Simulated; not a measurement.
# BaSiGe: properties of a relaxed candidate, part 3 of 3

Aim: for this structure of BaSiGe, fit an equation of state.

DFT PBE, scalar-relativistic, plane waves, PAW. Earlier steps stand in the parts before.

## Step 6: Variant: mp_grid.grid [10, 10, 8], scf.algorithm direct_min

The input, input.yaml:

```yaml
crystal:
  lattice:
    - [4.2893807995, 0.0, 0.0]
    - [-2.1446903997, 3.7147127389, 0.0]
    - [0.0, 0.0, 4.8304854477]
  atoms:
    - { symbol: Ba, position: [0.3333333333, 0.6666666667, 0.0] }
    - { symbol: Si, position: [0.6666666667, 0.3333333333, 0.5] }
    - { symbol: Ge, position: [0.0, 0.0, 0.5] }
basis:
  ecutwfc: 420
kpoints:
  mp_grid: { grid: [10, 10, 8] }
hamiltonian:
  xc: pbe
scf:
  occupations: { method: gaussian, width: 0.1 }
  algorithm: direct_min
output:
  forces: true
  eigenvalues: true
  stress: true
```

Started as:

```
> dft run input.yaml --threads 1 --pin off --max-ram 2560MiB --backend cpu --events-out ev --progress --plain --runs-dir out
```

The log of the run (excerpt; [...] marks lines left out):

```text
Warning: RAYON_NUM_THREADS=1 ignored (pool sized by the plan → 1); use --threads N
[...]
Pseudopotentials: kind: paw
Pseudopotential: Ba, paw, valence charge 10, recommended cutoff 420 eV (normal), Ba.paw
Pseudopotential: Si, paw, valence charge 4, recommended cutoff 420 eV (normal), Si.paw
Pseudopotential: Ge, paw, valence charge 14, recommended cutoff 420 eV (normal), Ge.paw
Functional definition: PBE
[...]
Crystal: 3 atoms, lattice volume = 76.968 Å³
[...]
  atom   3  Ge     0.00000000    -0.00000000     0.00000000
[...]
--- Stress (GPa, compression-positive) ---
        2.777848      -0.000000       0.000000
        0.000000       2.777848       0.000000
        0.000000       0.000000       2.701059
  P = ⅓ Tr σ = 2.7523 GPa (27.523 kbar)
--- Band table (eV; the first three rows and the last of 70) ---
  k-point 0: bands = ["-18.0979", "-15.0813", "-15.0813", "-15.0121", "-15.0121", "-15.0081", "-3.5290", "-3.1260", "-3.1260", "-1.6891", "7.1451", "7.1451", "7.3766", "7.5914", "9.2678", "11.3642", "11.3642", "13.5087"]
[...]
```

Wall time 17 s (1 thread of Intel Xeon Platinum 8375C at 2.90GHz (Ice Lake), shared host); peak memory 0.59 GiB.

```
    run     ending  energy change  pressure (GPa)  gap (eV)  force (eV/Å)  cycles  time
 step 5  converged              0             2.9      0.00          0.00       -  30 s
variant  converged  +1.1 meV/atom             2.8      0.00          0.00       6  17 s
```

Changing the k-point mesh and solver moves the energy by +1.1 meV/atom. Sampling errors of the energy have no fixed sign. Of the settings changed, the mesh is the one that moves energies this far.

## Step 7: Point at V/V0 = 1.06

The input, input.yaml:

```yaml
crystal:
  lattice:
    - [4.4646485128, 0.0, 0.0]
    - [-2.2323242564, 3.8664990311, 0.0]
    - [0.0, 0.0, 5.0278631528]
  atoms:
    - { symbol: Ba, position: [0.3333333333, 0.6666666667, 0.0] }
    - { symbol: Si, position: [0.6666666667, 0.3333333333, 0.5] }
    - { symbol: Ge, position: [0.0, 0.0, 0.5] }
basis:
  ecutwfc: 420
kpoints:
  mp_grid: { grid: [12, 12, 10] }
hamiltonian:
  xc: pbe
scf:
  occupations: { method: gaussian, width: 0.1 }
output:
  forces: true
  stress: true
  eigenvalues: true
relax:
  adjacent_minimum: "off"
  f_tol: 0.01
  max_steps: 30
  cell: { stress_tol: 0.1, fix: [volume] }
```

Started as:

```
> dft run input.yaml --threads 1 --pin off --max-ram 2560MiB --backend cpu --events-out ev --progress --plain --runs-dir out
```

The log of the run (excerpt; [...] marks lines left out):

```text
Warning: RAYON_NUM_THREADS=1 ignored (pool sized by the plan → 1); use --threads N
[...]
[... 5 set-up lines as earlier in the session ...]
[...]
Crystal: 3 atoms, lattice volume = 86.794 Å³
[...]
  F+E_penalty+E_count = -10881.47429167 eV   max|allowed force component| = 1.118e-16 eV/Å   (the final SCF, on the basis selected at the relaxed cell)
  cell:  # Å, volume = 86.7938 Å³
    - [4.464648512827012, 0.0, 0.0]
    - [-2.232324256413506, 3.8664990310766068, 0.0]
    - [0.0, 0.0, 5.0278631528]
  atoms:
    - { symbol: Ba, position: [0.3333333333333333, 0.6666666666666666, 0.0] }
    - { symbol: Si, position: [0.6666666666666666, 0.3333333333333333, 0.5000000000000001] }
    - { symbol: Ge, position: [0.0, 0.0, 0.5000000000000001] }
```

Wall time 32 s (1 thread of Intel Xeon Platinum 8375C at 2.90GHz (Ice Lake), shared host); peak memory 0.57 GiB.

Relaxation path:

| step | E - E(step 1) (eV/cell) | largest force component (eV/Å) | pressure (GPa) | volume (Å³) |
| --- | --- | --- | --- | --- |
| 1 | 0.0000 | 0.0000 | -2.17 | 86.79 |
| 2 | 0.0000 | 0.0000 | -2.17 | 86.79 |

Step 1 is the start. Step 2 repeats the geometry before it on a plane-wave basis chosen anew for that cell, so its energy need not be comparable with the rows above.

|  | before | after | change |
| --- | --- | --- | --- |
| a (Å) | 4.465 | 4.465 | 0.0 % |
| b (Å) | 4.465 | 4.465 | 0.0 % |
| c (Å) | 5.028 | 5.028 | 0.0 % |
| volume (Å³/atom) | 28.93 | 28.93 | 0.0 % |
| shortest distance (Å) | 2.578 | 2.578 | 0.0 % |
| space group (0.01 Å) | P-6m2 | P-6m2 | same |

The run keeps the 12 symmetry operations of the start, so it could not have lowered the symmetry.

## Step 8: Changing settings: basis.precision f64, mp_grid.grid [8, 8, 7], eigensolver.kind davidson, chi_scale 0.1

The input, input.yaml:

```yaml
crystal:
  lattice:
    - [4.4646485128, 0.0, 0.0]
    - [-2.2323242564, 3.8664990311, 0.0]
    - [0.0, 0.0, 5.0278631528]
  atoms:
    - { symbol: Ba, position: [0.3333333333, 0.6666666667, 0.0] }
    - { symbol: Si, position: [0.6666666667, 0.3333333333, 0.5] }
    - { symbol: Ge, position: [0.0, 0.0, 0.5] }
basis:
  ecutwfc: 420
  precision: f64
kpoints:
  mp_grid: { grid: [8, 8, 7] }
hamiltonian:
  xc: pbe
scf:
  occupations: { method: gaussian, width: 0.1 }
  eigensolver: { kind: davidson }
  initial_density: { chi_scale: 0.1 }
output:
  forces: true
  eigenvalues: true
  stress: true
```

Started as:

```
> dft run input.yaml --threads 1 --pin off --max-ram 2560MiB --backend cpu --events-out ev --progress --plain --runs-dir out
```

The log of the run (excerpt; [...] marks lines left out):

```text
Warning: RAYON_NUM_THREADS=1 ignored (pool sized by the plan → 1); use --threads N
[...]
[... 5 set-up lines as earlier in the session ...]
[...]
Crystal: 3 atoms, lattice volume = 86.794 Å³
[...]
  atom   3  Ge    -0.00000000    -0.00000000     0.00000000
[...]
--- Stress (GPa, compression-positive) ---
       -2.430839       0.000000      -0.000000
        0.000000      -2.430839       0.000000
       -0.000000       0.000000      -1.916860
  P = ⅓ Tr σ = -2.2595 GPa (-22.595 kbar)
--- Band table (eV; the first three rows and the last of 40) ---
  k-point 0: bands = ["-19.7633", "-16.3204", "-16.3204", "-16.2651", "-16.2651", "-16.2590", "-5.0628", "-4.8273", "-4.8273", "-2.4156", "5.4831", "6.0678", "6.0678", "6.3050", "8.0376", "10.0007", "10.0007", "11.8270"]
[...]
```

Run time: 8.1 s. Hardware: 1 thread of Intel Xeon Platinum 8375C at 2.90GHz (Ice Lake), shared host; peak memory 0.4 GiB.

```
    run     ending  energy change  pressure (GPa)  gap (eV)  force (eV/Å)  cycles   time
 step 7  converged              0            -2.2      0.00          0.00       -   32 s
variant  converged  +3.5 meV/atom            -2.3      0.00          0.00       9  8.1 s
```

Changing the arithmetic precision, k-point mesh, solver and start moves the energy by +3.5 meV/atom. Sampling errors of the energy have no fixed sign. Of the settings changed, the mesh is the one that moves energies this far. The variant is not converged in its settings.

## Step 9: Point at V/V0 = 0.91

Edit input.yaml of step 7 so:

```diff
@@ -2,5 +2,5 @@
   lattice:
-    - [4.4646485128, 0.0, 0.0]
-    - [-2.2323242564, 3.8664990311, 0.0]
-    - [0.0, 0.0, 5.0278631528]
+    - [4.2432548505, 0.0, 0.0]
+    - [-2.1216274252, 3.6747664952, 0.0]
+    - [0.0, 0.0, 4.7785407181]
   atoms:
```

Started as:

```
> dft run input.yaml --threads 1 --pin off --max-ram 2560MiB --backend cpu --events-out ev --progress --plain --runs-dir out
```

The log of the run (excerpt; [...] marks lines left out):

```text
[...]
relax step   3: F+E_penalty+E_count = -10881.40877976 eV  Δ(F+E_penalty+E_count) = -3.050e-7 eV  max|allowed force component| = 1.862e-16 eV/Å  Δτ_max = 0.0000 Å  P = +4.765 GPa  Ω = 74.512 Å³  fix = [volume]  reactions: volume +4.765 GPa  stress off target by 4.60e-2 GPa on what of the [...]
SCF converged after 5 iterations
Free energy (F): -10881.408780 eV
[...]
E sigma→0 (E₀):  -10881.404504 eV
[...]
  cell:  # Å, volume = 74.5116 Å³
    - [4.245507024356832, -2.888283381465809e-11, 0.0]
    - [-2.122753512153403, 3.6767169350527373, 0.0]
    - [0.0, 0.0, 4.7734721832782]
  atoms:
    - { symbol: Ba, position: [0.33333333333333326, 0.6666666666666664, 0.0] }
    - { symbol: Si, position: [0.6666666666666667, 0.33333333333333326, 0.49999999999999994] }
    - { symbol: Ge, position: [6.820707646049301e-35, -1.863451983198031e-34, 0.49999999999999994] }
```

Run time: 36 s. Hardware: 1 thread of Intel Xeon Platinum 8375C at 2.90GHz (Ice Lake), shared host; peak memory 0.59 GiB.

## Step 10: Changing settings: dispersion d4, occupations.method tetrahedron_uncorrected, width left out

The input, input.yaml:

```yaml
crystal:
  lattice:
    - [4.2455070244, 0.0, 0.0]
    - [-2.1227535122, 3.6767169351, 0.0]
    - [0.0, 0.0, 4.7734721833]
  atoms:
    - { symbol: Ba, position: [0.3333333333, 0.6666666667, 0.0] }
    - { symbol: Si, position: [0.6666666667, 0.3333333333, 0.5] }
    - { symbol: Ge, position: [0.0, 0.0, 0.5] }
basis:
  ecutwfc: 420
kpoints:
  mp_grid: { grid: [12, 12, 10] }
hamiltonian:
  xc: pbe
  dispersion: d4
scf:
  occupations: { method: tetrahedron_uncorrected }
output:
  forces: true
  eigenvalues: true
  stress: true
```

Started as:

```
> dft run input.yaml --threads 1 --pin off --max-ram 2560MiB --backend cpu --events-out ev --progress --plain --runs-dir out
```

The log of the run (excerpt; [...] marks lines left out):

```text
Warning: RAYON_NUM_THREADS=1 ignored (pool sized by the plan → 1); use --threads N
[...]
[... 5 set-up lines as earlier in the session ...]
[...]
Crystal: 3 atoms, lattice volume = 74.512 Å³
[...]
  atom   3  Ge    -0.00000000    -0.00000000     0.00000000
[...]
--- Stress (GPa, compression-positive) ---
        3.017678       0.000000       0.000000
        0.000000       3.017678       0.000000
        0.000000       0.000000       2.568646
  P = ⅓ Tr σ = 2.8680 GPa (28.680 kbar)
--- Band table (eV; the first three rows and the last of 114) ---
  k-point 0: bands = ["-17.6348", "-14.7074", "-14.7074", "-14.6339", "-14.6339", "-14.6307", "-3.1071", "-2.6495", "-2.6495", "-1.4586", "7.4651", "7.4651", "7.9174", "7.9897", "9.6203", "11.7591", "11.7591", "13.9972"]
[...]
```

It took 11 s on 1 thread of Intel Xeon Platinum 8375C at 2.90GHz (Ice Lake), shared host; peak memory 0.56 GiB.

```
    run     ending                                           energy change  pressure (GPa)  gap (eV)  force (eV/Å)  cycles  time
 step 9  converged                                                       0             4.8      0.00          0.00       -  36 s
variant  converged  -287.0 meV/atom (σ→0) (offset of the dispersion model)             2.9      0.00          0.00       7  11 s
```

Changing the dispersion term and smearing moves the energy by -287.0 meV/atom (σ→0 values), and the pressure goes from 4.8 to 2.9 GPa.

## Step 11: The cell scaled to 1.10 of its volume

Edit input.yaml of step 9 so:

```diff
@@ -2,5 +2,5 @@
   lattice:
-    - [4.2432548505, 0.0, 0.0]
-    - [-2.1216274252, 3.6747664952, 0.0]
-    - [0.0, 0.0, 4.7785407181]
+    - [4.5201156566, 0.0, 0.0]
+    - [-2.2600578283, 3.9145349866, 0.0]
+    - [0.0, 0.0, 5.0903274672]
   atoms:
```

Started as:

```
> dft run input.yaml --threads 1 --pin off --max-ram 2560MiB --backend cpu --events-out ev --progress --plain --runs-dir out
```

The log of the run (excerpt; [...] marks lines left out):

```text
[...]
relax step   3: F+E_penalty+E_count = -10881.41847173 eV  Δ(F+E_penalty+E_count) = -6.740e-7 eV  max|allowed force component| = 4.208e-16 eV/Å  Δτ_max = 0.0000 Å  P = -3.259 GPa  Ω = 90.069 Å³  fix = [volume]  reactions: volume -3.259 GPa  stress off target by 3.20e-2 GPa on what of the [...]
SCF converged after 5 iterations
Free energy (F): -10881.418472 eV
[...]
E sigma→0 (E₀):  -10881.414501 eV
[...]
  cell:  # Å, volume = 90.0690 Å³
    - [4.516801815437837, 4.143082704275995e-33, 0.0]
    - [-2.2584009077189187, 3.9116651160288387, 0.0]
    - [0.0, 0.0, 5.097799446344846]
  atoms:
    - { symbol: Ba, position: [0.3333333333333333, 0.6666666666666666, 0.0] }
    - { symbol: Si, position: [0.6666666666666666, 0.3333333333333333, 0.5] }
    - { symbol: Ge, position: [-2.733303148061372e-34, -5.466606296122744e-34, 0.5] }
```

Wall time 47 s (1 thread of Intel Xeon Platinum 8375C at 2.90GHz (Ice Lake), shared host); peak memory 0.58 GiB.

## Step 12: Point at V/V0 = 0.88

Edit input.yaml of step 11 so:

```diff
@@ -2,5 +2,5 @@
   lattice:
-    - [4.5201156566, 0.0, 0.0]
-    - [-2.2600578283, 3.9145349866, 0.0]
-    - [0.0, 0.0, 5.0903274672]
+    - [4.1983308193, 0.0, 0.0]
+    - [-2.0991654096, 3.635861143, 0.0]
+    - [0.0, 0.0, 4.7204292131]
   atoms:
```

Started as:

```
> dft run input.yaml --threads 1 --pin off --max-ram 2560MiB --backend cpu --events-out ev --progress --plain --runs-dir out
```

The log of the run (excerpt; [...] marks lines left out):

```text
[...]
relax step   2: F+E_penalty+E_count = -10881.31978124 eV  Δ(F+E_penalty+E_count) = -4.266e-9 eV  max|allowed force component| = 2.795e-17 eV/Å  Δτ_max = 0.0000 Å  P = +6.891 GPa  Ω = 72.055 Å³  fix = [volume]  reactions: volume +6.891 GPa  stress off target by 7.81e-2 GPa on what of the [...]
SCF converged after 5 iterations
Free energy (F): -10881.319781 eV
[...]
E sigma→0 (E₀):  -10881.315411 eV
[...]
  F+E_penalty+E_count = -10881.31978124 eV   max|allowed force component| = 2.795e-17 eV/Å   (the final SCF, on the basis selected at the relaxed cell)
  cell:  # Å, volume = 72.0552 Å³
    - [4.1983308192971505, -2.8867633901023378e-11, 0.0]
    - [-2.0991654096235752, 3.6358611430169017, 0.0]
    - [0.0, 0.0, 4.7204292131]
  atoms:
    - { symbol: Ba, position: [0.33333333333333337, 0.6666666666666667, 0.0] }
    - { symbol: Si, position: [0.6666666666666667, 0.3333333333333333, 0.5] }
    - { symbol: Ge, position: [0.0, 0.0, 0.5] }
```

Wall time 25 s (1 thread of Intel Xeon Platinum 8375C at 2.90GHz (Ice Lake), shared host); peak memory 0.59 GiB.

## Step 13: Energy against volume

```
volume (Å³/atom)  energy above the lowest point (meV/atom)  pressure (GPa)  gap on the mesh (eV)
          24.018                                      63.3            6.89                  0.00
          24.837                                      33.6            4.77                  0.00
          25.656                                      14.1            2.92                  0.00
          26.475                                       3.4            1.34                  0.00
          27.294                                       0.0           -0.01                  0.00
          28.112                                       3.1           -1.18                  0.00
          28.931                                      11.6           -2.17                  0.00
          30.023                                      30.3           -3.26                  0.00
```

## Step 14: Results

What follows sums up all 3 parts.

```
                     quantity          value
equilibrium volume of the fit  27.29 Å³/atom
                 bulk modulus         42 GPa
      its pressure derivative            4.1
```

**Reading.** The fit puts the minimum at 27.29 Å³/atom with B = 42 GPa and B' = 4.1.
